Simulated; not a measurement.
Nudged elastic band run: Al$_{8}$BN$_{8}$Cl$_{3}$

The input (input.yaml):

```yaml
crystal:
  lattice:
    - [6.162, 0.0, 0.0]
    - [-3.081, 5.336449, 0.0]
    - [0.0, 0.0, 16.437342]
  atoms:
    - { symbol: Al, position: [0.1666667, 0.3333333, 0.0608371] }
    - { symbol: Al, position: [0.33316473, 0.16386608, 0.21284136] }
    - { symbol: "N", position: [0.15995884, 0.32600292, 0.18236132] }
    - { symbol: "N", position: [0.46014319, 0.12012193, 0.32526361] }
    - { symbol: Al, position: [0.1666667, 0.8333333, 0.0608371] }
    - { symbol: Al, position: [0.34082959, 0.65748481, 0.21796369] }
    - { symbol: "N", position: [0.16821127, 0.82621151, 0.18450923] }
    - { symbol: "N", position: [0.46733808, 0.61446889, 0.32284394] }
    - { symbol: Al, position: [0.6666667, 0.3333333, 0.0608371] }
    - { symbol: Al, position: [0.82477722, 0.16977782, 0.21061163] }
    - { symbol: "N", position: [0.66603808, 0.34508831, 0.17671771] }
    - { symbol: "N", position: [0.64913147, 0.12301337, 0.32448515] }
    - { symbol: Al, position: [0.6666667, 0.8333333, 0.0608371] }
    - { symbol: Al, position: [0.83152733, 0.67639309, 0.21662592] }
    - { symbol: "N", position: [0.6674894, 0.84109705, 0.17433554] }
    - { symbol: "N", position: [0.69155748, 0.66962915, 0.32577142] }
    - { symbol: B, position: [0.83196575, 0.7162564, 0.40905869] }
    - { symbol: Cl, position: [1.02265167, 1.06107487, 0.41240031] }
    - { symbol: Cl, position: [0.62998983, 0.58516062, 0.49610098] }
    - { symbol: Cl, position: [1.04533856, 0.59306257, 0.38945224] }
basis:
  ecutwfc: 420.0
kpoints:
  mp_grid: { grid: [3, 3, 1] }
hamiltonian:
  xc: pbe
  dispersion: d3bj
  pseudopotentials: { kind: paw, paw: { folder: soft_1 } }
scf:
  occupations: { method: gaussian, width: 0.05 }
  lower_state_search: "off"
  max_iter: 73
neb:
  images: 3
  f_tol: 0.03
  initial_path: linear
  max_iterations: 64
  optimiser: fire
  constraints: [{ sites: [0, 4, 8, 12] }]
  final_atoms:
    - { symbol: Al, position: [0.1666667, 0.3333333, 0.0608371] }
    - { symbol: Al, position: [0.33152731, 0.17639305, 0.21662592] }
    - { symbol: "N", position: [0.16748938, 0.34109701, 0.17433554] }
    - { symbol: "N", position: [0.19155746, 0.16962911, 0.32577142] }
    - { symbol: Al, position: [0.1666667, 0.8333333, 0.0608371] }
    - { symbol: Al, position: [0.3247772, 0.66977778, 0.21061163] }
    - { symbol: "N", position: [0.16603806, 0.84508827, 0.17671771] }
    - { symbol: "N", position: [0.14913145, 0.62301333, 0.32448515] }
    - { symbol: Al, position: [0.6666667, 0.3333333, 0.0608371] }
    - { symbol: Al, position: [0.84082957, 0.15748477, 0.21796369] }
    - { symbol: "N", position: [0.66821125, 0.32621147, 0.18450923] }
    - { symbol: "N", position: [0.96733806, 0.11446885, 0.32284394] }
    - { symbol: Al, position: [0.6666667, 0.8333333, 0.0608371] }
    - { symbol: Al, position: [0.83316471, 0.66386604, 0.21284136] }
    - { symbol: "N", position: [0.65995882, 0.82600288, 0.18236132] }
    - { symbol: "N", position: [0.96014317, 0.62012189, 0.32526361] }
    - { symbol: B, position: [1.33196573, 1.21625636, 0.40905869] }
    - { symbol: Cl, position: [1.52265165, 1.56107483, 0.41240031] }
    - { symbol: Cl, position: [1.12998981, 1.08516058, 0.49610098] }
    - { symbol: Cl, position: [1.54533854, 1.09306253, 0.38945224] }
  order_check: true
```

Run as:

```bash
$ dft run input.yaml --threads 2 --pin off --max-ram 5120MiB --backend cpu --events-out ev --progress --plain --runs-dir out
```

Output, in part (warnings, iteration lines):

```
WARN: NEB end point (image 0): max|allowed force component| = 2.596e-1 eV/Å (the criterion of neb.relax_end_points is 1.000e-2). That is over neb.f_tol: it is no minimum, so the barrier can be far off. Relax it first
WARN: NEB end point (image 4): max|allowed force component| = 2.596e-1 eV/Å (the criterion of neb.relax_end_points is 1.000e-2). That is over neb.f_tol: it is no minimum, so the barrier can be far off. Relax it first
NEB iter   1: max|band force component| = 4.255e0 eV/Å  barrier→ = 15.7651 eV  barrier← = 15.7651 eV  Δτ_max = 0.0689 Å  (91 SCF iters)
NEB iter   2: max|band force component| = 4.297e0 eV/Å  barrier→ = 14.8152 eV  barrier← = 14.8152 eV  Δτ_max = 0.1320 Å  (34 SCF iters)
NEB iter   3: max|band force component| = 3.866e0 eV/Å  barrier→ = 13.6111 eV  barrier← = 13.6111 eV  Δτ_max = 0.1914 Å  (35 SCF iters)
NEB iter   4: max|band force component| = 5.340e0 eV/Å  barrier→ = 12.8466 eV  barrier← = 12.8466 eV  Δτ_max = 0.2000 Å  (43 SCF iters)
NEB iter   5: max|band force component| = 4.591e0 eV/Å  barrier→ = 11.1197 eV  barrier← = 11.1197 eV  Δτ_max = 0.0687 Å  (47 SCF iters)
NEB iter   6: max|band force component| = 3.818e0 eV/Å  barrier→ = 10.3628 eV  barrier← = 10.3628 eV  Δτ_max = 0.1286 Å  (42 SCF iters)
NEB iter   7: max|band force component| = 4.020e0 eV/Å  barrier→ = 9.6960 eV  barrier← = 9.6960 eV  Δτ_max = 0.0175 Å  (46 SCF iters)
NEB iter   8: max|band force component| = 3.062e0 eV/Å  barrier→ = 9.5597 eV  barrier← = 9.5597 eV  Δτ_max = 0.0306 Å  (32 SCF iters)
[... lines left out ...]
NEB iter  64: max|band force component| = 2.574e0 eV/Å  barrier→ = 7.6011 eV  barrier← = 7.6011 eV  CI = image 2  Δτ_max = 0.0188 Å  (28 SCF iters)
Error: NEB band did not converge after 64 iterations: max|band force component| = 2.57e0 eV/Å (threshold 3.0e-2); raise `neb.max_iterations` in a new run, which can start from the last band evaluated (`neb.initial_path`, with `crystal.atoms` and `neb.final_atoms` set to its first and last images), …
```

The run ended unconverged. The band didn't meet its force threshold, so its energies are provisional: the largest band force was still 2.57 eV/Å, and over the last iterations the top moved between 7.57 and 7.60 eV. Neighbouring images lie up to 3.6 Å apart, so the band is torn or far too coarse. The end points aren't both relaxed to the band's threshold either. Limits of this set-up: coarse k mesh, thin slab, slab without dipole correction.

Final band (atoms are numbered from 1 in the order of the input):

| image | path coordinate (Å) | energy (eV) | N16–B17 (Å) | N4–B17 (Å) |
| --- | --- | --- | --- | --- |
| 0 | 0.00 | 0.00 | 1.57 | 3.50 |
| 1 | 3.33 | 1.28 | 1.43 | 3.30 |
| 2 | 6.18 | 7.60 | 1.38 | 2.11 |
| 3 | 9.74 | 3.79 | 2.31 | 1.43 |
| 4 | 12.93 | 0.00 | 3.50 | 1.57 |

The run took 40 min on 2 threads of Arm Neoverse V2, with other jobs on the host, peak memory 1.4 GiB.
